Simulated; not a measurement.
# Ti in [Ar] 3d2 4s2: an all-electron calculation

What are the levels of neutral titanium, how large are its shells, and how does its energy divide?

Method: non-relativistic Kohn-Sham, AM05, spin-polarised, spherical densities, point nucleus; open shells are filled with parallel spins first. Code: a radial shooting solver on a logarithmic mesh, Libxc functionals.

## Step 1: Starting point

| Property | Result |
| --- | --- |
| element | titanium (Z = 22) |
| charge | 0 |
| electrons | 22 |
| configuration | [Ar] 3d2 4s2 |

The outer shells:

Ti
```
[Ar] core
3d [↑ ][↑ ][  ][  ][  ]
4s [↑↓]
```

## Step 2: The run

Input:

```text
Z 22
configuration [Ar] 3d2 4s2
relativity non-relativistic
functional am05,am05
spin polarised
nucleus point
```

The run is started by

```
$ python run_ks.py task.json out
```

This one command runs every case of the session in turn.

What does the calculation give?

The runs gave:

```
                        quantity                     value
                    total energy        -847.44351 hartree
exchange-correlation share of it                    4.72 %
                            −T/E                    0.9987
          highest occupied level        4s down, -4.073 eV
    most extended occupied level  4s down, <r> = 3.65 bohr
 radius at density 0.001 e/bohr³                 4.86 bohr
    maxima of the radial density                         3
         ionisation energy, NIST           6.828 (exp.) eV
```

**Reading.** 4 principal shells are occupied and 3 maxima appear in the radial density; where shells overlap, one shows as a shoulder or not at all. −T/E = 0.9987, near the virial value of 1. Minus the highest eigenvalue, 4.073 eV, is 60 % of the tabulated ionisation energy (6.828 eV); the potential of a semilocal functional falls off too fast, so its top eigenvalue is too shallow. Open shells are spherical and high-spin; term and fine-structure splittings are not resolved.

**Sources of the measured values.**

NIST reports: ionisation energy of Ti 6.82812 eV.

The run behind this took 0.13 s (wall time) on one thread (processor not recorded).
